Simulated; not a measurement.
# V3O5: a trial structure relaxed, part 2 of 3

Where does V3O5 go from the start given, structure listed in a database for this formula (P-1, No. 2)?

DFT r2SCAN, scalar-relativistic, plane waves, PAW. The steps go on from the part before.

### Step 3. Rough relaxation on the coarse mesh

File input.yaml:

```yaml
crystal:
  lattice:
    - [5.1890607703, 0.0, 0.0]
    - [-2.5466695087, 5.1022797893, 0.0]
    - [-0.0710032524, -2.6703766702, 6.5738420661]
  atoms:
    - { symbol: V, position: [0.632249, 0.762387, 0.22299], spin: 1.08 }
    - { symbol: V, position: [0.628452, 0.758754, 0.720518], spin: 1.6 }
    - { symbol: V, position: [0.367751, 0.237613, 0.77701], spin: 1.08 }
    - { symbol: V, position: [0.371548, 0.241246, 0.279482], spin: 1.6 }
    - { symbol: V, position: [0.0, 0.5, 0.5], spin: 1.73 }
    - { symbol: V, position: [0.0, 0.5, 0.0], spin: 1.67 }
    - { symbol: O, position: [0.193962, 0.49093, 0.747054] }
    - { symbol: O, position: [0.806038, 0.50907, 0.252946] }
    - { symbol: O, position: [0.053459, 0.897136, 0.666727] }
    - { symbol: O, position: [0.346998, 0.87206, 0.161507] }
    - { symbol: O, position: [0.946541, 0.102864, 0.333273] }
    - { symbol: O, position: [0.653002, 0.12794, 0.838493] }
    - { symbol: O, position: [0.728699, 0.66233, 0.947875] }
    - { symbol: O, position: [0.419157, 0.654189, 0.43763] }
    - { symbol: O, position: [0.271301, 0.33767, 0.052125] }
    - { symbol: O, position: [0.580843, 0.345811, 0.56237] }
basis:
  ecutwfc: 500
kpoints:
  mp_grid: { grid: [4, 4, 4] }
hamiltonian:
  xc: r2scan
scf:
  occupations: { method: gaussian, width: 0.1 }
  lower_state_search: "off"
output:
  forces: true
  stress: true
  eigenvalues: true
  populations: true
magnetization:
  spin_polarized: true
relax:
  adjacent_minimum: "off"
  f_tol: 0.04
  max_steps: 70
  cell: { stress_tol: 0.4 }
```

Command:

```
dft run input.yaml --threads 4 --pin off --max-ram 10240MiB --backend cpu --events-out ev --progress --plain --runs-dir out
```

Log:

```text
Warning: RAYON_NUM_THREADS=4 ignored (pool sized by the plan → 4); use --threads N
Engine: dft, x86_64-unknown-linux-gnu
Pseudopotentials: kind: paw
Pseudopotential: V, paw, valence charge 13, recommended cutoff 500 eV (meta_gga), V.paw
Pseudopotential: O, paw, valence charge 6, recommended cutoff 500 eV (meta_gga), O.paw
Functional definition: r2SCAN
  parameter k0 = 0.174
  parameter k1 = 0.065
  parameter a1 = 4.9479
  exchange = r2scan_x(k0 = k0, k1 = k1, a1 = a1)
  correlation = r2scan_c
Crystal: 16 atoms, lattice volume = 174.049 Å³
Basis set: ecut = 500 eV, 4447 PW (Γ), exchange–correlation on 160×180×216 points (64 copies of the dense FFT grid, shifted against one another)
Bands: 90, of which v1, the nominal top of the filled ones, is band 69 counted from 1 (68 counted from 0)
Symmetry: 2 space group operations
Space group: P-1 (ITA 2), of the structure as read, at distance tolerance 5.6e-5 Å
Magnetic group: BNS 2.4 (UNI 4), of the structure as read, at distance tolerance 5.6e-5 Å
k-points: 36 of 64
Non-local potential: V, projectors of the file, l = 0: 3, l = 1: 2, l = 2: 3, l = 3: 1
Non-local potential: O, projectors of the file, l = 0: 2, l = 1: 2, l = 2: 1
PAW form: soft (Blöchl's): semilocal exchange-correlation on the pseudo side does not see the compensation charge
PAW frozen core: V, regenerated for the run's functional (the file was generated under x = pbe(κ = 0.804, μ = 0.2195149727645171), c = pbe(β = 0.06672455060314922))
PAW frozen core: O, regenerated for the run's functional (the file was generated under x = pbe(κ = 0.804, μ = 0.2195149727645171), c = pbe(β = 0.06672455060314922))
PAW one-centre angular grid: V, 590 points (default); XC on 160 Gauss nodes
PAW one-centre angular grid: O, 302 points (default); XC on 160 Gauss nodes
Initial density: superposition of atomic densities (chi_scale 0.1, normalization cell, long waves kept (reshape's long-wave potential 0.03 eV rms))
Starting moments: Σ|m| = 8.76 μB on 6 of 16 sites
Initial wavefunctions: pseudopotential atomic-orbital guess
Functional: x = r2scan, c = r2scan; τ floored in thin density (d = 2e-4 eV/Å³)
SCF iter   1: F=-23192.488057 eV  HF=-23201.398252 eV  |F-HF|=8.91e0  |Δ(HF+E_count)|=         —  Δρ=7.26e-2 (↑7.26e-2 ↓2.86e-2)  dr2=1.63e1  dr2_τ=2.87e-1  dr2_m=1.74e0  M=10.000 μB ∫|m|=11.181 μB  β_m=0.30  ethr=3.10e-3  ⟨swp⟩=5.0  Hψ=21993  notcnv=0
preconditioner: auto → Kerker (q_TF=auto, 2.625 Å⁻¹)  [metal: Δε(μ)=0.008 eV  Ē_g=9.352 eV  σ=0.100 eV  W_gap=0.04  n_scr=52 (ndim 8)  ℏωp=26.7 eV  f_vac=0.000  D(μ)=10.78/eV (n_scr^D=102)]
spin=Collinear: Kerker preconditioning applied to the charge; magnetization (m = ρ↑ − ρ↓) channel mixes plain (no charge-response kernel on spin).
SCF iter   2: F=-23192.931639 eV  HF=-23202.662533 eV  |F-HF|=9.73e0  |Δ(HF+E_count)|=    1.26e0  Δρ=6.98e-2 (↑6.98e-2 ↓2.20e-2)  dr2=1.45e1  dr2_τ=2.32e-1  dr2_m=1.91e0  M=10.000 μB ∫|m|=10.917 μB  β_m=0.30  ethr=3.10e-3  ⟨swp⟩=2.5  Hψ=12530  notcnv=0  defer=735  κ⁻¹=1.0e0(r=1)
SCF iter   3: F=-23203.335695 eV  HF=-23203.015578 eV  |F-HF|=3.20e-1  |Δ(HF+E_count)|=   3.53e-1  Δρ=2.89e-2 (↑2.89e-2 ↓1.93e-2)  dr2=2.57e0  dr2_τ=5.44e-2  dr2_m=3.66e-1  M=10.000 μB ∫|m|=11.207 μB  β_m=1.00  ethr=3.10e-3  ⟨swp⟩=2.5  Hψ=10918  notcnv=0  defer=753  κ⁻¹=1.8e-2(r=2)
SCF iter   4: F=-23203.667705 eV  HF=-23203.691050 eV  |F-HF|=2.33e-2  |Δ(HF+E_count)|=   6.75e-1  Δρ=1.82e-2 (↑1.82e-2 ↓1.22e-2)  dr2=1.57e0  dr2_τ=1.50e-2  dr2_m=5.55e-2  M=10.000 μB ∫|m|=11.468 μB  β_m=0.30  ethr=1.86e-3  ⟨swp⟩=3.0  Hψ=11456  notcnv=0  defer=771  κ⁻¹=5.7e-3(r=3)
SCF iter   5: F=-23203.845002 eV  HF=-23203.981793 eV  |F-HF|=1.37e-1  |Δ(HF+E_count)|=   2.91e-1  Δρ=1.34e-2 (↑1.34e-2 ↓6.30e-3)  dr2=7.31e-1  dr2_τ=8.32e-3  dr2_m=5.75e-2  M=10.000 μB ∫|m|=11.420 μB  β_m=0.30  ethr=1.14e-3  ⟨swp⟩=2.9  Hψ=9295  notcnv=0  defer=769  κ⁻¹=5.1e-3(r=4)
[... 49 lines left out ...]
Internal energy: -23204.966386 eV  (E = F + TS)
E sigma→0 (E₀):  -23204.983452 eV
Entropy (-TS):   -0.034133 eV (-2.133 meV/atom)
Fermi energy:    11.805850 eV
--- Per-component energies (eV) ---
  E_band       = -1359.382373
  E_kinetic    = 3777.389878
  E_local      = -10129.384184  (includes V_loc(G=0)·N_el)
  E_nonlocal   = 198.488209
  E_hartree    = 4201.683428
  E_xc         = -1493.987054
  E_vxc        = -2160.133911  (∫ρ·V_xc dr)
  E_paw        = -8326.372224  (= ΣΔE_a)
  E_vpaw       = -1589.545717  (= ΣTr[D̂ρ^β])
  E_aug_tail   = 0.011499  (compensation charges beyond the density's cutoff)
  E_vtau       = 140.426219  (kinetic-family band-sum trace: ∫τ·v_τ [+ j·A + Jᵃ·Aᵃ] dr)
  E_ewald      = -11430.881843
  E_core_change = -1.914095  (= ΣΔE_core)
  E_smearing   = -0.034133  (= −TS)
  E_closure    = 0.000000  (closes the sum)
  Σ components = -23205.000519   (vs F -23205.000519, Δ=0.00e0)
--- Forces (eV/Å), atoms counted from 1 ---
  atom   1  V     -0.01025724    -0.00539997     0.00370023
  atom   2  V      0.00727565    -0.01647547    -0.00026412
  atom   3  V      0.01025724     0.00539997    -0.00370023
  atom   4  V     -0.00727565     0.01647547     0.00026412
  atom   5  V      0.00000000     0.00000000     0.00000000
  atom   6  V      0.00000000     0.00000000     0.00000000
  atom   7  O      0.00899471     0.01076533    -0.00332272
  atom   8  O     -0.00899471    -0.01076533     0.00332272
  atom   9  O     -0.01593283    -0.00581291     0.00073153
  atom  10  O      0.02312143     0.00262788    -0.00171442
  atom  11  O      0.01593283     0.00581291    -0.00073153
  atom  12  O     -0.02312143    -0.00262788     0.00171442
  atom  13  O      0.01208006    -0.01758143    -0.00090666
  atom  14  O     -0.00522028    -0.01088344     0.00697704
  atom  15  O     -0.01208006     0.01758143     0.00090666
  atom  16  O      0.00522028     0.01088344    -0.00697704
  max |Σ_I F_I| component: 0.00e0 eV/Å
--- Stress (GPa, compression-positive) ---
        0.051007      -0.015291       0.089450
       -0.015263       0.046721       0.140684
        0.089453       0.140689       0.009803
  P = ⅓ Tr σ = 0.0358 GPa (0.358 kbar)
--- Band table (eV; the first three rows and the last of 72) ---
[... 4 lines left out ...]
--- Relaxed structure (7 steps of the walk, 6 accepted, 1 SCFs on fresh bases) ---
  F+E_penalty+E_count = -23205.00051856 eV   max|allowed force component| = 2.312e-2 eV/Å   (the final SCF, on the basis selected at the relaxed cell)
  cell:  # Å, volume = 161.6289 Å³
    - [4.968849502159818, -0.022276617511008127, 0.01438781624688962]
    - [-2.460499042301988, 5.025843649383754, -0.01780303750339967]
    - [-0.03829870043177262, -2.6381855249376764, 6.4919793556358485]
  atoms:
    - { symbol: V, position: [0.6246478100292826, 0.7588038148842677, 0.22009488933422575] }
    - { symbol: V, position: [0.6344917989743335, 0.7591092269331929, 0.7200432699215861] }
    - { symbol: V, position: [0.3753521899707175, 0.2411961851157326, 0.7799051106657743] }
    - { symbol: V, position: [0.3655082010256666, 0.24089077306680728, 0.27995673007841376] }
    - { symbol: V, position: [-2.7755575615628914e-17, 0.5000000000000001, 0.5] }
    - { symbol: V, position: [4.233809483555895e-17, 0.5, 0.0] }
    - { symbol: O, position: [0.19437114652178894, 0.4998762650063623, 0.7500212166619751] }
    - { symbol: O, position: [0.8056288534782114, 0.5001237349936378, 0.24997878333802503] }
    - { symbol: O, position: [0.04455837239299004, 0.8867500982491745, 0.6624585727745778] }
    - { symbol: O, position: [0.3417910265758248, 0.8863467416728537, 0.1625378742844048] }
    - { symbol: O, position: [0.9554416276070101, 0.11324990175082573, 0.33754142722542213] }
    - { symbol: O, position: [0.6582089734241754, 0.1136532583271464, 0.8374621257155952] }
    - { symbol: O, position: [0.739463334052793, 0.6624281485444429, 0.9444571395397902] }
    - { symbol: O, position: [0.4224750263032152, 0.6619688910039079, 0.44418234574928883] }
    - { symbol: O, position: [0.2605366659472072, 0.33757185145555735, 0.05554286046020978] }
    - { symbol: O, position: [0.5775249736967848, 0.3380311089960922, 0.5558176542507112] }
--- Löwdin populations: 16 sites ---
  site symbol       q [e]    m [muB]
     0      V     11.6572     1.7199
     1      V     11.6575     1.7228
     2      V     11.6572     1.7199
     3      V     11.6575     1.7228
     4      V     11.6688     1.8584
     5      V     11.6687     1.8577
     6      O      6.8058    -0.0344
     7      O      6.8058    -0.0344
     8      O      6.7067    -0.1018
     9      O      6.7070    -0.1015
    10      O      6.7067    -0.1018
    11      O      6.7070    -0.1015
    12      O      6.7766    -0.0485
    13      O      6.7769    -0.0484
    14      O      6.7766    -0.0485
    15      O      6.7769    -0.0484
  spilling = 0.003530 (of n_electrons = 138.000000)
```

Wall time 13 min (4 threads of AMD EPYC 7R43 (Zen 3), shared host); peak memory 1.8 GiB.

Relaxation path:

```
step  energy from step 1 (eV/cell)  largest force component (eV/Å)  pressure (GPa)  volume (Å³)
   1                        0.0000                          0.4112          -12.95       174.05
   2                       -0.4736                          0.2951           -4.51       166.24
   3                       -0.5802                          0.2846            0.94       161.61
   4                       -0.5611                          0.3859           -0.88       161.69
   5                       -0.6398                          0.1928            0.62       161.18
   6                       -0.6535                          0.0589            0.11       161.52
   7                       -0.6549                          0.0227            0.01       161.63
   8                       -0.6447                          0.0231            0.04       161.63
```

Step 1 is the start. Step 8 repeats the geometry before it on a plane-wave basis chosen anew for that cell, so its energy need not be comparable with the rows above. Step 4 was tried and not accepted.

|  | before | after | change |
| --- | --- | --- | --- |
| a (Å) | 5.189 | 4.969 | -4.2 % |
| b (Å) | 5.703 | 5.596 | -1.9 % |
| c (Å) | 7.096 | 7.008 | -1.2 % |
| α (°) | 109.41 | 109.80 | +0.4 % |
| β (°) | 90.57 | 90.06 | -0.6 % |
| γ (°) | 116.52 | 116.34 | -0.2 % |
| volume (Å³/atom) | 10.88 | 10.10 | -7.1 % |
| shortest distance (Å) | 1.783 | 1.820 | +2.1 % |
| space group (0.01 Å) | P-1 | P-1 | same |

The run keeps the 2 symmetry operations of the start, so it could not have lowered the symmetry.

Site by site:

| atom | moment in the atom's sphere (μB) | Löwdin electrons |
| --- | --- | --- |
| V1 | 1.23 | 11.66 |
| V2 | 1.23 | 11.66 |
| V3 | 1.23 | 11.66 |
| V4 | 1.23 | 11.66 |
| V5 | 1.42 | 11.67 |
| V6 | 1.42 | 11.67 |
| O7 | -0.02 | 6.81 |
| O8 | -0.02 | 6.81 |
| O9 | -0.08 | 6.71 |
| O10 | -0.08 | 6.71 |
| O11 | -0.08 | 6.71 |
| O12 | -0.08 | 6.71 |
| O13 | -0.03 | 6.78 |
| O14 | -0.03 | 6.78 |
| O15 | -0.03 | 6.78 |
| O16 | -0.03 | 6.78 |

The Löwdin counts miss 0.49 of the 138 electrons, which the atomic orbitals do not span, so they are no charges.

(Continued in part 3 of 3.)
